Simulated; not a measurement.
# Al2O3: freezing in a mode, part 2 of 3

The task, for Al2O3: freeze in mode 20 at growing amplitude.

DFT PBE, scalar-relativistic, plane waves, PAW. The steps go on from the part before.

## Step 8: x = 0.075 Å

Input file input.yaml:

```yaml
crystal:
  lattice:
    - [2.4043544195, 1.3881546713, 4.3744828561]
    - [-2.4043544195, 1.3881546713, 4.3744828561]
    - [0.0, -2.7763093427, 4.3744828561]
  atoms:
    - { symbol: Al, position: [0.8539740659, 0.8539740659, 0.8539740659] }
    - { symbol: Al, position: [0.6496782017, 0.6496782017, 0.6496782017] }
    - { symbol: Al, position: [0.1496782017, 0.1496782017, 0.1496782017] }
    - { symbol: Al, position: [0.3539740659, 0.3539740659, 0.3539740659] }
    - { symbol: O, position: [0.0625270683, 0.4501738835, 0.7311396759] }
    - { symbol: O, position: [0.7311396759, 0.0625270683, 0.4501738835] }
    - { symbol: O, position: [0.4501738835, 0.7311396759, 0.0625270683] }
    - { symbol: O, position: [0.9501738835, 0.5625270683, 0.2311396759] }
    - { symbol: O, position: [0.2311396759, 0.9501738835, 0.5625270683] }
    - { symbol: O, position: [0.5625270683, 0.2311396759, 0.9501738835] }
basis:
  ecutwfc: 420
kpoints:
  mp_grid: { grid: [6, 6, 6] }
hamiltonian:
  xc: pbe
scf:
  occupations: { method: gaussian, width: 0.05 }
output:
  forces: true
  stress: true
  eigenvalues: true
```

Launch:

```bash
dft run input.yaml --threads 2 --pin off --max-ram 5120MiB --backend cpu --events-out ev --progress --plain --runs-dir out
```

Output (excerpt; [...] marks lines left out):

```text
Warning: RAYON_NUM_THREADS=2 ignored (pool sized by the plan → 2); use --threads N
[...]
Pseudopotentials: kind: paw
Pseudopotential: Al, paw, valence charge 3, recommended cutoff 420 eV (normal), Al.paw
Pseudopotential: O, paw, valence charge 6, recommended cutoff 420 eV (normal), O.paw
Functional definition: PBE
[...]
Crystal: 10 atoms, lattice volume = 87.602 Å³
[...]
  atom   5  O     -0.19961760    -1.26504505     0.48845639
  atom   6  O      1.19536995     0.45964861     0.48845639
  atom   7  O     -0.99575235     0.80539644     0.48845639
  atom   8  O      0.19961760    -1.26504505     0.48845639
[...]
--- Stress (GPa, compression-positive) ---
        2.431822       0.000000       0.000000
        0.000000       2.431822       0.000000
       -0.000000       0.000000       1.272400
  P = ⅓ Tr σ = 2.0453 GPa (20.453 kbar)
--- Band table (eV; the first three rows and the last of 32) ---
[...]
```

Wall time 4.8 s (2 threads of Arm Neoverse V1, shared host); peak memory 0.34 GiB.

## Step 9: At x = 0.263 Å

Input file input.yaml:

```yaml
crystal:
  lattice:
    - [2.4043544195, 1.3881546713, 4.3744828561]
    - [-2.4043544195, 1.3881546713, 4.3744828561]
    - [0.0, -2.7763093427, 4.3744828561]
  atoms:
    - { symbol: Al, position: [0.8585394004, 0.8585394004, 0.8585394004] }
    - { symbol: Al, position: [0.6542435362, 0.6542435362, 0.6542435362] }
    - { symbol: Al, position: [0.1542435362, 0.1542435362, 0.1542435362] }
    - { symbol: Al, position: [0.3585394004, 0.3585394004, 0.3585394004] }
    - { symbol: O, position: [0.0784032579, 0.4660500731, 0.6839888658] }
    - { symbol: O, position: [0.6839888658, 0.0784032579, 0.4660500731] }
    - { symbol: O, position: [0.4660500731, 0.6839888658, 0.0784032579] }
    - { symbol: O, position: [0.9660500731, 0.5784032579, 0.1839888658] }
    - { symbol: O, position: [0.1839888658, 0.9660500731, 0.5784032579] }
    - { symbol: O, position: [0.5784032579, 0.1839888658, 0.9660500731] }
basis:
  ecutwfc: 420
kpoints:
  mp_grid: { grid: [6, 6, 6] }
hamiltonian:
  xc: pbe
scf:
  occupations: { method: gaussian, width: 0.05 }
output:
  forces: true
  stress: true
  eigenvalues: true
```

Launch:

```bash
dft run input.yaml --threads 2 --pin off --max-ram 5120MiB --backend cpu --events-out ev --progress --plain --runs-dir out
```

Output (excerpt; [...] marks lines left out):

```text
[...]
SCF converged after 6 iterations
Free energy (F): -5565.036996 eV
[...]
E sigma→0 (E₀):  -5565.036996 eV
Fermi energy:    9.896700 eV
[...]
--- Forces (eV/Å), atoms counted from 1 ---
  atom   1  Al    -0.00000000     0.00000000    -5.45502347
  atom   2  Al     0.00000000     0.00000000    -0.94243778
  atom   3  Al    -0.00000000     0.00000000    -0.94243778
  atom   4  Al     0.00000000     0.00000000    -5.45502347
  atom   5  O     -2.76568292    -5.33071233     2.13245962
  atom   6  O      5.99937376     0.27020450     2.13245962
  atom   7  O     -3.23369084     5.06050783     2.13245962
  atom   8  O      2.76568292    -5.33071233     2.13245962
[...]
--- Stress (GPa, compression-positive) ---
       31.143631       0.000000       0.000000
        0.000000      31.143631       0.000000
        0.000000       0.000000      14.734357
  P = ⅓ Tr σ = 25.6739 GPa (256.739 kbar)
--- Band table (eV; the first three rows and the last of 32) ---
[...]
```

Run time: 4.9 s. Hardware: 2 threads of Arm Neoverse V1, shared host; peak memory 0.34 GiB.

## Step 10: Changed: mixing.algorithm broyden, mixing.beta 0.1, mixing.ndim 8

Changes to input.yaml since step 9:

```diff
@@ -24,5 +24,6 @@
   occupations: { method: gaussian, width: 0.05 }
+  mixing: { algorithm: broyden, beta: 0.1, ndim: 8 }
 output:
   forces: true
+  eigenvalues: true
   stress: true
-  eigenvalues: true
```

Launch:

```bash
dft run input.yaml --threads 2 --pin off --max-ram 5120MiB --backend cpu --events-out ev --progress --plain --runs-dir out
```

Output (excerpt; [...] marks lines left out):

```text
Warning: RAYON_NUM_THREADS=2 ignored (pool sized by the plan → 2); use --threads N
[...]
[... 4 set-up lines as earlier in the session ...]
[...]
Crystal: 10 atoms, lattice volume = 87.602 Å³
[...]
  atom   5  O     -2.76571653    -5.33074250     2.13247113
  atom   6  O      5.99941669     0.27019047     2.13247113
  atom   7  O     -3.23370016     5.06055203     2.13247113
  atom   8  O      2.76571653    -5.33074250     2.13247113
[...]
--- Stress (GPa, compression-positive) ---
       31.143394       0.000000       0.000000
        0.000000      31.143394       0.000000
        0.000000       0.000000      14.734082
  P = ⅓ Tr σ = 25.6736 GPa (256.736 kbar)
--- Band table (eV; the first three rows and the last of 32) ---
[...]
```

Wall time 6.5 s (2 threads of Arm Neoverse V1, shared host); peak memory 0.34 GiB.

```
    run     ending  energy change  pressure (GPa)  gap (eV)  force (eV/Å)  cycles   time
 step 9  converged              0            25.7      4.91          6.37       6  4.9 s
variant  converged   0.0 meV/atom            25.7      4.91          6.37       9  6.5 s
```

Same state: the changed mixing leaves the energy within 0.5 meV/atom. Cost: 9 SCF cycles against 6.

## Step 11: Point x = 0.188 Å

Input file input.yaml:

```yaml
crystal:
  lattice:
    - [2.4043544195, 1.3881546713, 4.3744828561]
    - [-2.4043544195, 1.3881546713, 4.3744828561]
    - [0.0, -2.7763093427, 4.3744828561]
  atoms:
    - { symbol: Al, position: [0.8567132666, 0.8567132666, 0.8567132666] }
    - { symbol: Al, position: [0.6524174024, 0.6524174024, 0.6524174024] }
    - { symbol: Al, position: [0.1524174024, 0.1524174024, 0.1524174024] }
    - { symbol: Al, position: [0.3567132666, 0.3567132666, 0.3567132666] }
    - { symbol: O, position: [0.072052782, 0.4596995972, 0.7028491898] }
    - { symbol: O, position: [0.7028491898, 0.072052782, 0.4596995972] }
    - { symbol: O, position: [0.4596995972, 0.7028491898, 0.072052782] }
    - { symbol: O, position: [0.9596995972, 0.572052782, 0.2028491898] }
    - { symbol: O, position: [0.2028491898, 0.9596995972, 0.572052782] }
    - { symbol: O, position: [0.572052782, 0.2028491898, 0.9596995972] }
basis:
  ecutwfc: 420
kpoints:
  mp_grid: { grid: [6, 6, 6] }
hamiltonian:
  xc: pbe
scf:
  occupations: { method: gaussian, width: 0.05 }
output:
  forces: true
  stress: true
  eigenvalues: true
```

Launch:

```bash
dft run input.yaml --threads 2 --pin off --max-ram 5120MiB --backend cpu --events-out ev --progress --plain --runs-dir out
```

Output (excerpt; [...] marks lines left out):

```text
[...]
SCF converged after 6 iterations
Free energy (F): -5567.397217 eV
[...]
E sigma→0 (E₀):  -5567.397217 eV
Fermi energy:    10.074503 eV
[...]
--- Forces (eV/Å), atoms counted from 1 ---
  atom   1  Al     0.00000000     0.00000000    -3.15967117
  atom   2  Al     0.00000000     0.00000000    -0.92733864
  atom   3  Al    -0.00000000     0.00000000    -0.92733864
[...]
  atom   5  O     -1.32233301    -3.46129591     1.36232600
  atom   6  O      3.65873669     0.58547398     1.36232600
  atom   7  O     -2.33640368     2.87582193     1.36232600
  atom   8  O      1.32233301    -3.46129591     1.36232600
[...]
--- Stress (GPa, compression-positive) ---
       15.473271       0.000000      -0.000000
        0.000000      15.473271       0.000000
        0.000000       0.000000       7.698505
  P = ⅓ Tr σ = 12.8817 GPa (128.817 kbar)
--- Band table (eV; the first three rows and the last of 32) ---
[...]
```

Wall time 5.1 s (2 threads of Arm Neoverse V1, shared host); peak memory 0.34 GiB.

## Step 12: Variant: occupations.method cold, occupations.width 0.1, n_extra_bands 8

Changes to input.yaml since step 11:

```diff
@@ -23,6 +23,7 @@
 scf:
-  occupations: { method: gaussian, width: 0.05 }
+  occupations: { method: cold, width: 0.1 }
+  n_extra_bands: 8
 output:
   forces: true
+  eigenvalues: true
   stress: true
-  eigenvalues: true
```

Launch:

```bash
dft run input.yaml --threads 2 --pin off --max-ram 5120MiB --backend cpu --events-out ev --progress --plain --runs-dir out
```

Output:

```text
Warning: RAYON_NUM_THREADS=2 ignored (pool sized by the plan → 2); use --threads N
scf.n_extra_bands = 8 over 24 filled bands (N_el = 48.0): the run solves 32 bands
[... 9 set-up lines as earlier in the session ...]
Crystal: 10 atoms, lattice volume = 87.602 Å³
Basis set: ecut = 420 eV, 1707 PW (Γ), exchange–correlation on 72×72×72 points (8 copies of the dense FFT grid, shifted against one another)
Bands: 32, of which v1, the nominal top of the filled ones, is band 24 counted from 1 (23 counted from 0)
[... 2 set-up lines as earlier in the session ...]
k-points: 32 of 216 (time reversal used)
[... 8 set-up lines as earlier in the session ...]
SCF iter   1: F=—  HF=-5567.394555 eV  |F-HF|=—  |Δ(HF+E_count)|=         —  Δρ=1.89e-3  dr2=1.32e-3  ethr=1.77e-3  ⟨swp⟩=7.3  Hψ=5326  notcnv=0  defer=5
preconditioner: auto → Resta (q_TF=auto, 2.468 Å⁻¹)  ε∞=3.8  [insulator: Δε(μ)=5.334 eV  Ē_g=16.457 eV  σ=0.100 eV  W_gap=1.00  n_scr=20 (ndim 8)  ℏωp=27.5 eV  f_vac=0.000  D(μ)=0.00/eV (n_scr^D=0)  ε∞_Penn≈3.8]
SCF iter   2: F=—  HF=-5567.396487 eV  |F-HF|=—  |Δ(HF+E_count)|=   1.93e-3  S|Δr|=    0.00e0  Δρ=1.07e-3  dr2=4.69e-4  ethr=2.76e-6  ⟨swp⟩=2.0  Hψ=2048  notcnv=0  defer=10
SCF iter   3: F=—  HF=-5567.397213 eV  |F-HF|=—  |Δ(HF+E_count)|=   7.25e-4  S|Δr|=    0.00e0  Δρ=1.99e-4  dr2=1.92e-5  ethr=9.77e-7  ⟨swp⟩=2.1  Hψ=1586  notcnv=0  defer=10
SCF iter   4: F=—  HF=-5567.397216 eV  |F-HF|=—  |Δ(HF+E_count)|=   3.05e-6  S|Δr|=    0.00e0  Δρ=7.56e-5  dr2=2.65e-6  ethr=4.01e-8  ⟨swp⟩=2.1  Hψ=1531  notcnv=0  defer=10
SCF iter   5: F=—  HF=-5567.397217 eV  |F-HF|=—  |Δ(HF+E_count)|=   1.23e-6  S|Δr|=    0.00e0  Δρ=2.73e-5  dr2=3.98e-7  ethr=5.52e-9  ⟨swp⟩=2.0  Hψ=1532  notcnv=0  defer=10
SCF iter   6: F=-5567.397217 eV  HF=-5567.397217 eV  |F-HF|=2.54e-8  |Δ(HF+E_count)|=   2.71e-7  S|Δr|=    0.00e0  Δρ=4.99e-6  dr2=2.11e-8  ethr=2.08e-10  ⟨swp⟩=9.5  Hψ=4631  notcnv=0
SCF 1 converged in 6 iterations: F = -5567.397217 eV  dr2 = 2.11e-8
SCF converged after 6 iterations
Stability not checked: this state was not tested for a lower state beside it, because cold or Methfessel-Paxton smearing, or corrected tetrahedra, fill the levels in a way that the test cannot read (fill_not_monotonic; see scf.lower_state_search)
Free energy (F): -5567.397217 eV
Harris-Foulkes:  -5567.397217 eV  (|F-HF|=2.54e-8)
Internal energy: -5567.397217 eV  (E = F + TS)
E sigma→0 (E₀):  -5567.397217 eV
Fermi energy:    10.145619 eV
Step filling:    the computed levels leave a gap of 5.3323 eV = 53.3 smearing widths at the electron count; against every level under it full and every level over it empty, smearing changes F+E_penalty+E_count by -1.58e-314 meV and its σ→0 estimate by -4.83e-310 meV
--- Per-component energies (eV) ---
  E_band       = 51.141057
  E_kinetic    = 1184.749825
  E_local      = -2052.654010  (includes V_loc(G=0)·N_el)
  E_nonlocal   = 326.348576
  E_hartree    = 761.949611
  E_xc         = -613.401900
  E_vxc        = -696.672128  (∫ρ·V_xc dr)
  E_paw        = -2822.880639  (= ΣΔE_a)
  E_vpaw       = -234.542924  (= ΣTr[D̂ρ^β])
  E_aug_tail   = 0.015288  (compensation charges beyond the density's cutoff)
  E_ewald      = -2351.523968
  E_smearing   = 0.000000  (= −TS)
  E_closure    = -0.000000  (closes the sum)
  Σ components = -5567.397217   (vs F -5567.397217, Δ=0.00e0)
--- Forces (eV/Å), atoms counted from 1 ---
  atom   1  Al     0.00000000     0.00000000    -3.15965858
  atom   2  Al     0.00000000     0.00000000    -0.92730478
  atom   3  Al    -0.00000000     0.00000000    -0.92730478
  atom   4  Al    -0.00000000     0.00000000    -3.15965858
  atom   5  O     -1.32235332    -3.46129376     1.36232034
  atom   6  O      3.65874499     0.58545531     1.36232034
  atom   7  O     -2.33639167     2.87583845     1.36232034
  atom   8  O      1.32235332    -3.46129376     1.36232034
  atom   9  O      2.33639167     2.87583845     1.36232034
  atom  10  O     -3.65874499     0.58545531     1.36232034
  max |Σ_I F_I| component: 4.67e-6 eV/Å
--- Stress (GPa, compression-positive) ---
       15.473068       0.000000       0.000000
        0.000000      15.473068       0.000000
        0.000000       0.000000       7.698289
  P = ⅓ Tr σ = 12.8815 GPa (128.815 kbar)
--- Band table (eV; the first three rows and the last of 32) ---
  k-point 0: bands = ["-11.7129", "-9.5654", "-9.2647", "-9.2647", "-8.8951", "-8.8951", "0.5320", "1.5696", "2.0247", "2.0247", "2.6007", "3.1220", "3.1220", "4.4688", "5.0097", "5.9753", "5.9753", "6.0217", "6.0217", "6.7760", "6.7760", "7.3151", "7.4082", "7.4082", "12.7404", "14.9246", "17.0572", "18.4549", "18.4549", "19.1468", "19.5059", "19.5059"]
  k-point 1: bands = ["-11.5766", "-9.5840", "-9.3986", "-9.2745", "-8.9493", "-8.9268", "0.6902", "1.4474", "1.8278", "2.4195", "2.4623", "3.1776", "3.6330", "4.8573", "5.1754", "5.5974", "5.8131", "6.0253", "6.0394", "6.4509", "6.5962", "7.0663", "7.3298", "7.3641", "13.2868", "15.1260", "16.9187", "18.1084", "18.4630", "19.1817", "19.4705", "19.6342"]
  k-point 2: bands = ["-11.1895", "-10.0030", "-9.3707", "-9.2789", "-9.0673", "-9.0227", "0.9678", "1.4711", "1.6951", "2.3902", "3.0494", "3.7438", "4.3791", "4.6341", "4.9177", "5.1387", "5.7620", "5.8093", "6.0612", "6.0668", "6.4391", "6.8837", "7.2135", "7.2691", "14.3311", "15.3173", "16.8072", "17.6458", "18.5029", "18.6165", "19.2272", "19.3208"]
  k-point 31: bands = ["-10.7833", "-10.7833", "-9.0991", "-9.0991", "-9.0991", "-9.0991", "1.6411", "1.6411", "3.0870", "3.0870", "3.0870", "3.0870", "3.4587", "3.4587", "5.3926", "5.3926", "5.3926", "5.3926", "5.4367", "5.4367", "6.9123", "6.9123", "6.9123", "6.9123", "14.9251", "14.9251", "17.9951", "17.9951", "19.0183", "19.0183", "19.4683", "19.4683"]
```

Wall time 5.1 s (2 threads of Arm Neoverse V1, shared host); peak memory 0.34 GiB.

```
    run     ending       energy change  pressure (GPa)  gap (eV)  force (eV/Å)  cycles   time
step 11  converged                   0            12.9      5.33          3.95       6  5.1 s
variant  converged  0.0 meV/atom (σ→0)            12.9      5.33          3.95       6  5.1 s
```

The changed input (smearing and band count) leaves the energy the same to the digits printed.

## Step 13: At x = 0.113 Å

Input file input.yaml:

```yaml
crystal:
  lattice:
    - [2.4043544195, 1.3881546713, 4.3744828561]
    - [-2.4043544195, 1.3881546713, 4.3744828561]
    - [0.0, -2.7763093427, 4.3744828561]
  atoms:
    - { symbol: Al, position: [0.8548871328, 0.8548871328, 0.8548871328] }
    - { symbol: Al, position: [0.6505912686, 0.6505912686, 0.6505912686] }
    - { symbol: Al, position: [0.1505912686, 0.1505912686, 0.1505912686] }
    - { symbol: Al, position: [0.3548871328, 0.3548871328, 0.3548871328] }
    - { symbol: O, position: [0.0657023062, 0.4533491214, 0.7217095139] }
    - { symbol: O, position: [0.7217095139, 0.0657023062, 0.4533491214] }
    - { symbol: O, position: [0.4533491214, 0.7217095139, 0.0657023062] }
    - { symbol: O, position: [0.9533491214, 0.5657023062, 0.2217095139] }
    - { symbol: O, position: [0.2217095139, 0.9533491214, 0.5657023062] }
    - { symbol: O, position: [0.5657023062, 0.2217095139, 0.9533491214] }
basis:
  ecutwfc: 420
kpoints:
  mp_grid: { grid: [6, 6, 6] }
hamiltonian:
  xc: pbe
scf:
  occupations: { method: gaussian, width: 0.05 }
output:
  forces: true
  stress: true
  eigenvalues: true
```

Launch:

```bash
dft run input.yaml --threads 2 --pin off --max-ram 5120MiB --backend cpu --events-out ev --progress --plain --runs-dir out
```

Output (excerpt; [...] marks lines left out):

```text
[...]
SCF converged after 6 iterations
Free energy (F): -5568.841530 eV
[...]
E sigma→0 (E₀):  -5568.841530 eV
Fermi energy:    10.199745 eV
[...]
--- Forces (eV/Å), atoms counted from 1 ---
  atom   1  Al     0.00000000     0.00000000    -1.52239021
  atom   2  Al     0.00000000     0.00000000    -0.73630124
  atom   3  Al    -0.00000000     0.00000000    -0.73630124
  atom   4  Al    -0.00000000     0.00000000    -1.52239021
  atom   5  O     -0.45537564    -1.94000436     0.75289390
  atom   6  O      1.90778088     0.57563530     0.75289390
  atom   7  O     -1.45240524     1.36436906     0.75289390
  atom   8  O      0.45537564    -1.94000436     0.75289390
[...]
--- Stress (GPa, compression-positive) ---
        5.481140       0.000000       0.000000
        0.000000       5.481140       0.000000
       -0.000000       0.000000       2.824454
  P = ⅓ Tr σ = 4.5956 GPa (45.956 kbar)
--- Band table (eV; the first three rows and the last of 32) ---
[...]
```

It took 5 s on 2 threads of Arm Neoverse V1, shared host; peak memory 0.34 GiB.

## Step 14: Point x = 0.037 Å

Input file input.yaml:

```yaml
crystal:
  lattice:
    - [2.4043544195, 1.3881546713, 4.3744828561]
    - [-2.4043544195, 1.3881546713, 4.3744828561]
    - [0.0, -2.7763093427, 4.3744828561]
  atoms:
    - { symbol: Al, position: [0.853060999, 0.853060999, 0.853060999] }
    - { symbol: Al, position: [0.6487651348, 0.6487651348, 0.6487651348] }
    - { symbol: Al, position: [0.1487651348, 0.1487651348, 0.1487651348] }
    - { symbol: Al, position: [0.353060999, 0.353060999, 0.353060999] }
    - { symbol: O, position: [0.0593518303, 0.4469986455, 0.740569838] }
    - { symbol: O, position: [0.740569838, 0.0593518303, 0.4469986455] }
    - { symbol: O, position: [0.4469986455, 0.740569838, 0.0593518303] }
    - { symbol: O, position: [0.9469986455, 0.5593518303, 0.240569838] }
    - { symbol: O, position: [0.240569838, 0.9469986455, 0.5593518303] }
    - { symbol: O, position: [0.5593518303, 0.240569838, 0.9469986455] }
basis:
  ecutwfc: 420
kpoints:
  mp_grid: { grid: [6, 6, 6] }
hamiltonian:
  xc: pbe
scf:
  occupations: { method: gaussian, width: 0.05 }
output:
  forces: true
  stress: true
  eigenvalues: true
```

Launch:

```bash
dft run input.yaml --threads 2 --pin off --max-ram 5120MiB --backend cpu --events-out ev --progress --plain --runs-dir out
```

Output (excerpt; [...] marks lines left out):

```text
[...]
SCF converged after 6 iterations
Free energy (F): -5569.525207 eV
[...]
E sigma→0 (E₀):  -5569.525207 eV
Fermi energy:    10.274487 eV
[...]
--- Forces (eV/Å), atoms counted from 1 ---
  atom   1  Al     0.00000000     0.00000000    -0.40343333
  atom   2  Al     0.00000000     0.00000000    -0.31710766
  atom   3  Al    -0.00000000     0.00000000    -0.31710766
  atom   4  Al    -0.00000000     0.00000000    -0.40343333
  atom   5  O     -0.04957540    -0.62406155     0.24018107
  atom   6  O      0.56524085     0.26909722     0.24018107
  atom   7  O     -0.51566545     0.35496433     0.24018107
  atom   8  O      0.04957540    -0.62406155     0.24018107
[...]
--- Stress (GPa, compression-positive) ---
        0.618826       0.000000       0.000000
        0.000000       0.618826       0.000000
        0.000000       0.000000       0.334750
  P = ⅓ Tr σ = 0.5241 GPa (5.241 kbar)
--- Band table (eV; the first three rows and the last of 32) ---
[...]
```

Run time: 5.2 s. Hardware: 2 threads of Arm Neoverse V1, shared host; peak memory 0.34 GiB.

[end of part 2 of 3]
